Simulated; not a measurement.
**YTe: response to a displaced atom**

Aim: deform YTe (atom 1 (Y) moved by (0.000, 0.000, 0.030) Å) and compute stress, forces and field gradients with LAPW, PAW and all-electron datasets made for the crystal.

Method: DFT PBE, scalar-relativistic.

## (1) The system as given

It takes space group Fm-3m (No. 225, cubic). The conventional cell has a = 6.095 Å, b = 6.095 Å, c = 6.095 Å, α = 90.00°, β = 90.00°, γ = 90.00°. Y (site symmetry m-3m) is surrounded by 6 Te at 3.05 Å. Around Te (site symmetry m-3m) lie 6 Y at 3.05 Å.

Coordinates:

```cif
data_structure
_symmetry_space_group_name_H-M 'P 1'
_symmetry_Int_Tables_number 1
_cell_length_a 4.3098
_cell_length_b 4.3098
_cell_length_c 4.3098
_cell_angle_alpha 60.000
_cell_angle_beta 60.000
_cell_angle_gamma 60.000
_cell_volume 56.61
loop_
_atom_site_label
_atom_site_type_symbol
_atom_site_fract_x
_atom_site_fract_y
_atom_site_fract_z
_atom_site_occupancy
Y1 Y 0.00000 0.00000 0.00000 1
Te1 Te 0.50000 0.50000 0.50000 1
```

Atoms are numbered in the order of the input: Y1, Te2.

## (2) The deformed structure

Space group Fm-3m before, I4mm after.

## (3) All-electron LAPW

The input, input.yaml:

```yaml
crystal:
  lattice:
    - [0.0, 3.0475, 3.0475]
    - [3.0475, 0.0, 3.0475]
    - [3.0475, 3.0475, 0.0]
  atoms:
    - { symbol: "Y", position: [0.0049220673, 0.0049220673, -0.0049220673] }
    - { symbol: Te, position: [0.5, 0.5, 0.5] }
kpoints:
  mp_grid: { grid: [9, 9, 9] }
scf:
  occupations: { method: fermi_dirac, width: 0.08 }
hamiltonian:
  xc: pbe
  pseudopotentials: { kind: all_electron, lapw: { basis_error: 0.0005 } }
output:
  forces: true
  stress: true
  eigenvalues: true
```

The program printed, shortened:

```text
LAPW: plane waves up to 7.371 Å⁻¹, error target 5.0e-4 eV per atom; small_component_spin mean_spin; Y in spheres of 1.474 Å, 27 of its electrons in bands, Dirac shells []; Te in spheres of 1.544 Å, 24 of its electrons in bands, Dirac shells []
[...]
Pseudopotentials: kind: all_electron
Pseudopotential: Y, LAPW, valence charge 27, Koelling and Harmon's equation, gaussian nucleus
Pseudopotential: Te, LAPW, valence charge 24, Koelling and Harmon's equation, gaussian nucleus
Functional definition: PBE
[...]
Crystal: 2 atoms, lattice volume = 56.606 Å³
Basis set: ecut = 206.99953199657756 eV, 387 PW (Γ), exchange–correlation at level 2
Bands: 31, of which v1, the nominal top of the filled ones, is band 26 counted from 1 (25 counted from 0)
Symmetry: 8 space group operations
Space group: I4mm (ITA 107), of the structure as read, at distance tolerance 3.8e-5 Å
k-points: 75 of 729 (time reversal used)
[...]
SCF iter   1: F=—  HF=-277006.343944 eV  |F-HF|=—  |Δ(HF+E_count)|=         —  Δρ=1.11e-2  dr2=1.46e-1  ethr=2.86e-4  ⟨swp⟩=2.9  Hψ=14444  notcnv=0
[...]
the basis was enlarged: its passes take 194.8 KiB over the memory plan, 1 of 1 planned eigensolver slots
[...]
SCF iter   9: F=-277006.324049 eV  HF=-277006.324049 eV  |F-HF|=4.07e-10  |Δ(HF+E_count)|=   7.46e-8  Δρ=4.09e-6  dr2=1.35e-8  ethr=2.57e-10  ⟨swp⟩=3.0  Hψ=7304  notcnv=0
[...]
SCF converged after 9 iterations
Free energy (F): -277006.324049 eV
[...]
E sigma→0 (E₀):  -277006.313460 eV
Entropy (-TS):   -0.021177 eV (-10.588 meV/atom)
Fermi energy:    14.407243 eV
[...]
--- Forces (eV/Å), atoms counted from 1 ---
  atom   1  Y     -0.00000000     0.00000000    -0.18226311
  atom   2  Te     0.00000000     0.00000000     0.18227073
[...]
--- Stress (GPa, compression-positive) ---
        2.429900       0.000000       0.000000
        0.000000       2.429900       0.000000
        0.000000       0.000000       2.525378
  P = ⅓ Tr σ = 2.4617 GPa (24.617 kbar)
--- Band table (eV; the first three rows and the last of 75) ---
[...]
```

Run time: 33 s. Hardware: 1 thread, shared host.

Read from it: pressure 2.46 GPa; no gap; largest force 0.182 eV/Å.

## (4) PAW with frozen cores

input.yaml, as its differences from that of step 3:

```diff
@@ -14,3 +14,3 @@
   xc: pbe
-  pseudopotentials: { kind: all_electron, lapw: { basis_error: 0.0005 } }
+  pseudopotentials: { kind: paw }
 output:
@@ -19 +19,2 @@
   eigenvalues: true
+  efg: { contact_densities: true }
```

The program printed, shortened:

```text
Y, Te: output.efg is read without spin–orbit coupling, which moves field gradients at and beside such atoms by some per cent and up to a factor of two; PAW files take it under magnetization.noncollinear and magnetization.spin_orbit
[...]
Pseudopotentials: kind: paw
Pseudopotential: Y, paw, valence charge 11, recommended cutoff 420 eV (normal)
Pseudopotential: Te, paw, valence charge 16, recommended cutoff 420 eV (normal)
[... 1 set-up line as earlier in the session ...]
[...]
Crystal: 2 atoms, lattice volume = 56.606 Å³
Basis set: ecut = 420 eV, 1067 PW (Γ), exchange–correlation on 60×60×60 points (8 copies of the dense FFT grid, shifted against one another)
Bands: 18, of which v1, the nominal top of the filled ones, is band 14 counted from 1 (13 counted from 0)
[... 2 set-up lines as earlier in the session ...]
[...]
Free energy (F): -10831.266787 eV
[...]
E sigma→0 (E₀):  -10831.256198 eV
Entropy (-TS):   -0.021178 eV (-10.589 meV/atom)
Fermi energy:    12.357132 eV
[...]
--- Forces (eV/Å), atoms counted from 1 ---
  atom   1  Y      0.00000000     0.00000000    -0.18224068
  atom   2  Te    -0.00000000    -0.00000000     0.18223867
[...]
--- Stress (GPa, compression-positive) ---
        2.424137       0.000000       0.000000
        0.000000       2.424137       0.000000
        0.000000       0.000000       2.519605
  P = ⅓ Tr σ = 2.4560 GPa (24.560 kbar)
--- PAW observables at the nuclei: V_zz in 10²¹ V/m², potentials from the cell's mean, atoms counted from 1 ---
  atom   1  Y  V_zz =    -0.013868   η = 0.0000   by run symmetry: allowed
            electrostatic potential = -5716.693890 V   contact ρ = 443883.821230 e/Å³
  atom   2  Te V_zz =    -0.058256   η = 0.0000   by run symmetry: allowed
            electrostatic potential = -8650.276703 V   contact ρ = 1468695.109566 e/Å³
--- Band table (eV; the first three rows and the last of 75) ---
[... band rows left out ...]
[...]
```

Run time: 8.8 s. Hardware: 1 thread, shared host.

This run gives: pressure 2.46 GPa; no gap; largest force 0.182 eV/Å; Vzz Y1 -0.01 (η = 0.00), Te2 -0.06 (η = 0.00) (10²¹ V/m²).

## (5) Datasets made for this crystal

input.yaml, as its differences from that of step 4:

```diff
@@ -14,3 +14,3 @@
   xc: pbe
-  pseudopotentials: { kind: paw }
+  pseudopotentials: { kind: all_electron, datasets: crystal }
 output:
```

The program printed, shortened:

```text
[...]
band count auto-derived: 20 (N_el = 27.0; filled up to band 14; 18 by the electrons, moments and atoms)
Y, Te: output.efg is read without spin–orbit coupling, which moves field gradients at and beside such atoms by some per cent and up to a factor of two; PAW files take it under magnetization.noncollinear and magnetization.spin_orbit
[...]
[... 1 set-up line as earlier in the session ...]
Pseudopotential: Y, paw, valence charge 11, recommended cutoff 240 eV (normal), Koelling and Harmon's equation, gaussian nucleus
Pseudopotential: Te, paw, valence charge 16, recommended cutoff 240 eV (normal), Koelling and Harmon's equation, gaussian nucleus
[... 1 set-up line as earlier in the session ...]
[...]
Crystal: 2 atoms, lattice volume = 56.606 Å³
Basis set: ecut = 240 eV, 531 PW (Γ), exchange–correlation on 48×48×48 points (8 copies of the dense FFT grid, shifted against one another)
[...]
  atom   1  Y     -0.00000000     0.00000000    -0.18225270
  atom   2  Te    -0.00000000     0.00000000     0.18227828
[...]
--- Stress (GPa, compression-positive) ---
        2.429367       0.000000       0.000000
        0.000000       2.429367       0.000000
        0.000000       0.000000       2.524834
  P = ⅓ Tr σ = 2.4612 GPa (24.612 kbar)
--- PAW observables at the nuclei: V_zz in 10²¹ V/m², potentials from the cell's mean, atoms counted from 1 ---
  atom   1  Y  V_zz =    -0.013897   η = 0.0000   by run symmetry: allowed
            electrostatic potential = -5716.679157 V   contact ρ = 443952.798621 e/Å³
  atom   2  Te V_zz =    -0.056828   η = 0.0000   by run symmetry: allowed
            electrostatic potential = -8650.231207 V   contact ρ = 1468536.238419 e/Å³
--- Band table (eV; the first three rows and the last of 75) ---
  k-point 0: bands = ["-29.3752", "-23.4818", "-23.4817", "-23.4539", "-23.4539", "-23.4539", "-9.3761", "-9.3755", "-9.3755", "1.1331", "12.1751", "12.1762", "12.1762", "14.1396", "14.1437", "14.1437", "14.7437", "14.7507", "15.9129"]
[...]
```

Run time: 17 s. Hardware: 1 thread, shared host.

This run gives: pressure 2.46 GPa; no gap; largest force 0.182 eV/Å; Vzz Y1 -0.01 (η = 0.00), Te2 -0.06 (η = 0.00) (10²¹ V/m²).

## (6) Side by side

Stress (GPa, compression positive):

```
          method    xx    yy    zz    yz    xz    xy
            LAPW  2.43  2.43  2.53  0.00  0.00  0.00
             PAW  2.42  2.42  2.52  0.00  0.00  0.00
crystal datasets  2.43  2.43  2.52  0.00  0.00  0.00
```

Forces (eV/Å):

```
atom  LAPW x  LAPW y  LAPW z  PAW x  PAW y   PAW z  crystal datasets x  crystal datasets y  crystal datasets z
  Y1   0.000   0.000  -0.182  0.000  0.000  -0.182               0.000               0.000              -0.182
 Te2   0.000   0.000   0.182  0.000  0.000   0.182               0.000               0.000               0.182
```

| method | pressure (GPa) | largest force (eV/Å) | Vzz Y1 (10²¹ V/m²) | Vzz Te2 (10²¹ V/m²) | SCF cycles, all passes | time |
| --- | --- | --- | --- | --- | --- | --- |
| LAPW | 2.46 | 0.182 | – | – | 9 | 33 s |
| PAW | 2.46 | 0.182 | -0.01 | -0.06 | 6 | 8.8 s |
| crystal datasets | 2.46 | 0.182 | -0.01 | -0.06 | 9 | 17 s |

## (7) What came out

| quantity | value |
| --- | --- |
| pressure | LAPW 2.46, PAW 2.46, crystal datasets 2.46 GPa |
| largest shear or deviatoric stress (LAPW) | 0.06 GPa |
| force on Y1 along the move | -0.182 eV/Å |

**Reading.** The force on Y1 points against the move, a stiffness of 6.08 eV/Å² with all periodic images moving together. No run of the undeformed cell stands beside it, so the pressure holds what the given cell had before the change. PAW: stress within 0.01 GPa of LAPW, forces within 1 meV/Å. Crystal datasets: stress within 0.01 GPa of LAPW, forces within 1 meV/Å. Spin-orbit coupling is left out, though the cell holds Te; in elements this heavy it can shift bands and gaps by tenths of an eV.
